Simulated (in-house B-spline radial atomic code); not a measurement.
# Sg⁷³⁺: excited configurations

Aim: the energies of several excited configurations of Sg⁷³⁺ above a reference configuration, each from its own self-consistent run.

Program: in-house B-spline radial atomic code version 1. Level of theory: Dirac-Hartree-Fock, average of configuration, Fermi nucleus, basis-set limit. These are calculated values, not measurements, unless marked.

## Step 1: What is computed

```
element       : seaborgium (Z = 106)
charge        : +73
electrons     : 33
configuration : [Ar] 3d10 4s2 4p3
Hamiltonian   : Dirac-Coulomb
nucleus       : Fermi, rms radius 5.967 fm
```

Outer shells as boxes (Hund's rule):

[Ar] 3d10 4s2 4p3
```
[Ar] core
3d [↑↓][↑↓][↑↓][↑↓][↑↓]
4s [↑↓]
4p [↑ ][↑ ][↑ ]
```

The boxes draw the filling by Hund's rule, which heavy ions in jj coupling don't follow; these runs average over all states of the configuration.

Input settings:

```ini
Z = 106
electrons = 33.0
configuration = [Ar] 3d10 4s2 4p3
hamiltonian = dirac
method = hf
spin_polarised = False
nucleus = fermi
rms_radius = 5.966643181944908
mass_number = 269
atomic_mass = 269.128495
speed_of_light = 137.035999084
```

From the earlier run of the reference: total energy -35661.270245 hartree. Levels, eight at most:

```
orbital  occupation  energy (eV)  <r> (bohr)
  3s1/2           2     -13551.5      0.1156
  3p1/2           2     -13101.4      0.1075
  3p3/2           4     -11098.5      0.1278
  3d3/2           4     -10441.0      0.1092
  3d5/2           6     -10072.3      0.1149
  4s1/2           2     -6587.10      0.2311
  4p1/2           1     -6388.32      0.2254
  4p3/2           2     -5691.55      0.2541
```

## Step 2: Run with [Ne] 3s2 3p5 3d10 4s2 4p3 6d1

The settings differ from step 1 so:

```diff
@@ -2,3 +2,3 @@
 electrons = 33.0
-configuration = [Ar] 3d10 4s2 4p3
+configuration = [Ne] 3s2 3p5 3d10 4s2 4p3 6d1
 hamiltonian = dirac
```

From the run's result record (rounded, not every field):

```text
{
  "status": "converged",
  "iterations": 8,
  "energy [hartree]": {"total": -35312.0177108, "kinetic": 49148.6783882, "nuclear": -89100.8063667, "coulomb": 5029.34879327, "exact_exchange": -389.238525545},
  "breit [hartree]": {"gaunt": 65.36807, "retardation": -6.398616, "frequency_dependence": -1.891123},
  "qed [hartree]": {"self_energy": 64.76159, "uehling": -20.75532, "wichmann_kroll": 1.264642},
  "recoil [hartree]": 0.04088891,
  "total_with_corrections [hartree]": -35209.6275799,
  "orbitals [hartree, bohr; first row names the columns]": [
    ["name", "occ", "eps", "<r>"],
    ["1s1/2", 2.0, -6298.1373, 0.010875],
    ["2s1/2", 2.0, -1405.6711, 0.044582],
    ["2p1/2", 2.0, -1369.1193, 0.035221],
    ["2p3/2", 4.0, -1074.4454, 0.047453],
    ["3s1/2", 2.0, -502.42752, 0.11535],
    ["3p1/2", 1.6667, -486.52721, 0.10715],
    ["3p3/2", 3.3333, -412.52826, 0.12724],
    ["3d3/2", 4.0, -388.61455, 0.10874],
    ["3d5/2", 6.0, -374.96657, 0.1144],
    ["4s1/2", 2.0, -244.77428, 0.22993],
    ["4p1/2", 1.0, -237.53953, 0.22412],
    ["4p3/2", 2.0, -211.56784, 0.25262],
    ["6d3/2", 0.4, -83.745619, 0.6225],
    ["6d5/2", 0.6, -82.437712, 0.63313]
  ],
  "sum_r [bohr^k]": {"-1": 841.0817, "1": 4.144029, "2": 1.050058},
  "energy_minus_base [hartree]": 349.252534,
  "energy_minus_base_with_corrections [hartree]": 348.190998
}
```

Run time: 0.42 s. Hardware: 1 thread, shared host.

energy_minus_base is the energy less that of the reference run.

## Step 3: Run with [Ar] 3d10 4s2 4p2 7s1

The settings differ from step 2 so:

```diff
@@ -2,3 +2,3 @@
 electrons = 33.0
-configuration = [Ne] 3s2 3p5 3d10 4s2 4p3 6d1
+configuration = [Ar] 3d10 4s2 4p2 7s1
 hamiltonian = dirac
```

Main fields:

```text
{
  "status": "converged",
  "iterations": 8,
  "energy [hartree]": {"total": -35511.0254479, "kinetic": 49425.8144912, "nuclear": -89648.5992604, "coulomb": 5112.73190756, "exact_exchange": -400.9725862},
  "breit [hartree]": {"gaunt": 66.13582, "retardation": -6.487043, "frequency_dependence": -1.923083},
  "qed [hartree]": {"self_energy": 64.91355, "uehling": -20.7864, "wichmann_kroll": 1.266797},
  "recoil [hartree]": 0.04084981,
  "total_with_corrections [hartree]": -35407.8649542,
  "orbitals [hartree, bohr; first row names the columns]": [
    ["name", "occ", "eps", "<r>"],
    ["1s1/2", 2.0, -6293.4928, 0.010876],
    ["2s1/2", 2.0, -1402.2222, 0.044599],
    ["2p1/2", 2.0, -1365.4928, 0.035216],
    ["2p3/2", 4.0, -1071.1143, 0.047443],
    ["3s1/2", 2.0, -500.8775, 0.11556],
    ["3p1/2", 2.0, -484.34902, 0.10747],
    ["3p3/2", 4.0, -410.62792, 0.12769],
    ["3d3/2", 4.0, -386.61176, 0.10907],
    ["3d5/2", 6.0, -373.02757, 0.11478],
    ["4s1/2", 2.0, -243.95423, 0.23054],
    ["4p1/2", 0.66667, -236.90567, 0.22474],
    ["4p3/2", 1.3333, -211.15549, 0.25326],
    ["7s1/2", 1.0, -67.429987, 0.823]
  ],
  "sum_r [bohr^k]": {"-1": 846.2502, "1": 4.224475, "2": 1.312554},
  "energy_minus_base [hartree]": 150.244797,
  "energy_minus_base_with_corrections [hartree]": 149.953623
}
```

Wall time 0.36 s (1 thread, shared host).

## Step 4: Configuration [Ar] 3d10 4s2 4p2 8g1

The settings differ from step 3 so:

```diff
@@ -2,3 +2,3 @@
 electrons = 33.0
-configuration = [Ar] 3d10 4s2 4p2 7s1
+configuration = [Ar] 3d10 4s2 4p2 8g1
 hamiltonian = dirac
```

Main fields:

```text
{
  "status": "converged",
  "iterations": 8,
  "energy [hartree]": {"total": -35486.9410163, "kinetic": 49386.7166943, "nuclear": -89572.3534269, "coulomb": 5099.43973361, "exact_exchange": -400.744017277},
  "breit [hartree]": {"gaunt": 66.08453, "retardation": -6.479591, "frequency_dependence": -1.923987},
  "qed [hartree]": {"self_energy": 64.86134, "uehling": -20.76861, "wichmann_kroll": 1.265809},
  "recoil [hartree]": 0.04081264,
  "total_with_corrections [hartree]": -35383.8607089,
  "orbitals [hartree, bohr; first row names the columns]": [
    ["name", "occ", "eps", "<r>"],
    ["1s1/2", 2.0, -6294.0499, 0.010876],
    ["2s1/2", 2.0, -1402.6799, 0.044599],
    ["2p1/2", 2.0, -1365.9815, 0.035215],
    ["2p3/2", 4.0, -1071.5774, 0.047441],
    ["3s1/2", 2.0, -501.25, 0.11555],
    ["3p1/2", 2.0, -484.74082, 0.10746],
    ["3p3/2", 4.0, -411.00312, 0.12768],
    ["3d3/2", 4.0, -387.00287, 0.10906],
    ["3d5/2", 6.0, -373.4136, 0.11476],
    ["4s1/2", 2.0, -244.27309, 0.23054],
    ["4p1/2", 0.66667, -237.23869, 0.22471],
    ["4p3/2", 1.3333, -211.4814, 0.25322],
    ["8g7/2", 0.44444, -43.395389, 1.1414],
    ["8g9/2", 0.55556, -43.305315, 1.1443]
  ],
  "sum_r [bohr^k]": {"-1": 845.5304, "1": 4.54421, "2": 2.034223},
  "energy_minus_base [hartree]": 174.329229,
  "energy_minus_base_with_corrections [hartree]": 173.957869
}
```

Wall time 0.61 s (1 thread, shared host).

Radial density 4πr²n(r) and radial functions P(r) = rR(r):

```
r (bohr)      4πr²n    4p3/2    8g9/2
 0.00127      66.68   0.0192   0.0000
 0.00194      99.79   0.0404   0.0000
 0.00297      138.3   0.0838   0.0000
 0.00454      170.8   0.1679   0.0000
 0.00693      180.8   0.3201   0.0000
  0.0106      163.5   0.5672   0.0000
  0.0162      153.0   0.8849   0.0001
  0.0247      187.0   1.0999   0.0006
  0.0378      202.4   0.8102   0.0039
  0.0577      158.0  -0.3083   0.0217
  0.0882      181.8  -1.4680   0.1010
   0.135      132.5  -0.5786   0.3490
   0.206      44.13   1.9066   0.6901
   0.315      12.64   1.9507   0.1838
   0.481     0.9170   0.4076  -0.7429
   0.735     0.7299   0.0121   0.8511
    1.12     0.7704   0.0000  -0.8716
    1.72     0.2764   0.0000  -0.5284
    2.62  4.023e-05   0.0000  -0.0064
    4.01  2.768e-09   0.0000  -0.0001
```

On the record's full grid the radial density has clear maxima near r = 0.0069, 0.031, 0.088, 0.73, 1.4 bohr.

X-ray form factor of the spherical density:

```
sinθ/λ (1/Å)  f (electrons)
           0         33.000
         0.1         32.855
         0.2         32.470
         0.3         31.967
         0.4         31.463
         0.6         30.599
         0.8         29.652
           1         28.395
         1.4         25.563
         1.8         22.598
         2.5         17.858
           4         10.839
           6          6.394
```

## Step 5: Configuration [Ar] 3d10 4s1 4p3 8p1

The settings differ from step 4 so:

```diff
@@ -2,3 +2,3 @@
 electrons = 33.0
-configuration = [Ar] 3d10 4s2 4p2 8g1
+configuration = [Ar] 3d10 4s1 4p3 8p1
 hamiltonian = dirac
```

Main fields:

```text
{
  "status": "converged",
  "iterations": 8,
  "energy [hartree]": {"total": -35467.1161283, "kinetic": 49312.9052388, "nuclear": -89474.1637287, "coulomb": 5092.05816904, "exact_exchange": -397.9158074},
  "breit [hartree]": {"gaunt": 66.1546, "retardation": -6.498248, "frequency_dependence": -1.950717},
  "qed [hartree]": {"self_energy": 64.57153, "uehling": -20.6568, "wichmann_kroll": 1.259846},
  "recoil [hartree]": 0.04055845,
  "total_with_corrections [hartree]": -35364.1953718,
  "orbitals [hartree, bohr; first row names the columns]": [
    ["name", "occ", "eps", "<r>"],
    ["1s1/2", 2.0, -6294.0981, 0.010876],
    ["2s1/2", 2.0, -1402.704, 0.044605],
    ["2p1/2", 2.0, -1366.1162, 0.035214],
    ["2p3/2", 4.0, -1071.7172, 0.047441],
    ["3s1/2", 2.0, -501.31076, 0.11565],
    ["3p1/2", 2.0, -484.95928, 0.10745],
    ["3p3/2", 4.0, -411.20832, 0.12765],
    ["3d3/2", 4.0, -387.19136, 0.10906],
    ["3d5/2", 6.0, -373.60114, 0.11476],
    ["4s1/2", 1.0, -244.81755, 0.23039],
    ["4p1/2", 1.0, -237.12942, 0.22467],
    ["4p3/2", 2.0, -211.34058, 0.25331],
    ["8p1/2", 0.33333, -49.609142, 1.1053],
    ["8p3/2", 0.66667, -47.037084, 1.1665]
  ],
  "sum_r [bohr^k]": {"-1": 844.6009, "1": 4.560535, "2": 2.032571},
  "energy_minus_base [hartree]": 194.154117,
  "energy_minus_base_with_corrections [hartree]": 193.623206
}
```

Wall time 0.81 s (1 thread, shared host).

## Step 6: Configuration [Ar] 3d10 4s1 4p3 6g1

The settings differ from step 5 so:

```diff
@@ -2,3 +2,3 @@
 electrons = 33.0
-configuration = [Ar] 3d10 4s1 4p3 8p1
+configuration = [Ar] 3d10 4s1 4p3 6g1
 hamiltonian = dirac
```

Main fields:

```text
{
  "status": "converged",
  "iterations": 8,
  "energy [hartree]": {"total": -35496.4315672, "kinetic": 49338.018901, "nuclear": -89557.5067229, "coulomb": 5120.96175667, "exact_exchange": -397.905501982},
  "breit [hartree]": {"gaunt": 66.11694, "retardation": -6.492403, "frequency_dependence": -1.948566},
  "qed [hartree]": {"self_energy": 64.56447, "uehling": -20.65572, "wichmann_kroll": 1.259761},
  "recoil [hartree]": 0.04065224,
  "total_with_corrections [hartree]": -35393.5464361,
  "orbitals [hartree, bohr; first row names the columns]": [
    ["name", "occ", "eps", "<r>"],
    ["1s1/2", 2.0, -6293.2878, 0.010876],
    ["2s1/2", 2.0, -1401.8289, 0.044604],
    ["2p1/2", 2.0, -1365.2532, 0.035213],
    ["2p3/2", 4.0, -1070.836, 0.04744],
    ["3s1/2", 2.0, -500.37645, 0.11565],
    ["3p1/2", 2.0, -484.02815, 0.10745],
    ["3p3/2", 4.0, -410.2717, 0.12765],
    ["3d3/2", 4.0, -386.26276, 0.10906],
    ["3d5/2", 6.0, -372.67004, 0.11475],
    ["4s1/2", 1.0, -243.9285, 0.23046],
    ["4p1/2", 1.0, -236.23703, 0.22476],
    ["4p3/2", 2.0, -210.4742, 0.25344],
    ["6g7/2", 0.44444, -77.327103, 0.57994],
    ["6g9/2", 0.55556, -77.116728, 0.58222]
  ],
  "sum_r [bohr^k]": {"-1": 845.3871, "1": 3.995993, "2": 0.9453024},
  "energy_minus_base [hartree]": 164.838678,
  "energy_minus_base_with_corrections [hartree]": 164.272141
}
```

Run time: 0.48 s. Hardware: 1 thread, shared host.

## Step 7: All configurations in order

| net move | configuration | energy above the reference (eV) | with Breit, QED, recoil (eV) | largest <r> (bohr) |
| --- | --- | --- | --- | --- |
| 4p → 7s | [Ar] 3d10 4s2 4p2 7s1 | 4088.37 | 4080.45 | 0.823 |
| 4s → 6g | [Ar] 3d10 4s1 4p3 6g1 | 4485.49 | 4470.07 | 0.582 |
| 4p → 8g | [Ar] 3d10 4s2 4p2 8g1 | 4743.74 | 4733.63 | 1.14 |
| 4s → 8p | [Ar] 3d10 4s1 4p3 8p1 | 5283.20 | 5268.76 | 1.17 |
| 3p → 6d | [Ne] 3s2 3p5 3d10 4s2 4p3 6d1 | 9503.65 | 9474.76 | 0.633 |

Quantum defects of the promoted electron, δ = n − ζ/√(−2ε) with ζ = 74 and ε its orbital energy in hartree:

| promotion | δ |
| --- | --- |
| 4p → 7s | 0.628 |
| 4s → 6g | 0.045 |
| 4p → 8g | 0.052 |
| 4s → 8p | 0.439 |
| 3p → 6d | 0.255 |

**Reading.** At the bottom stands 4p → 7s (4088.37 eV), at the top 3p → 6d (9503.65 eV). 1 of them lies more than 2 % above the ionisation threshold that Koopmans' theorem gives (5691.55 eV), where such states can decay by emitting an electron. Of those tabulated, the defect is largest for 7s (0.63) and least for 6g (0.05); at this charge much of the defect is relativistic. Two partly filled shells share a symmetry and can mix in the average, which may lower the energy, for: 4s → 8p; 3p → 6d. These are averages over configurations, without correlation, not spectroscopic levels.
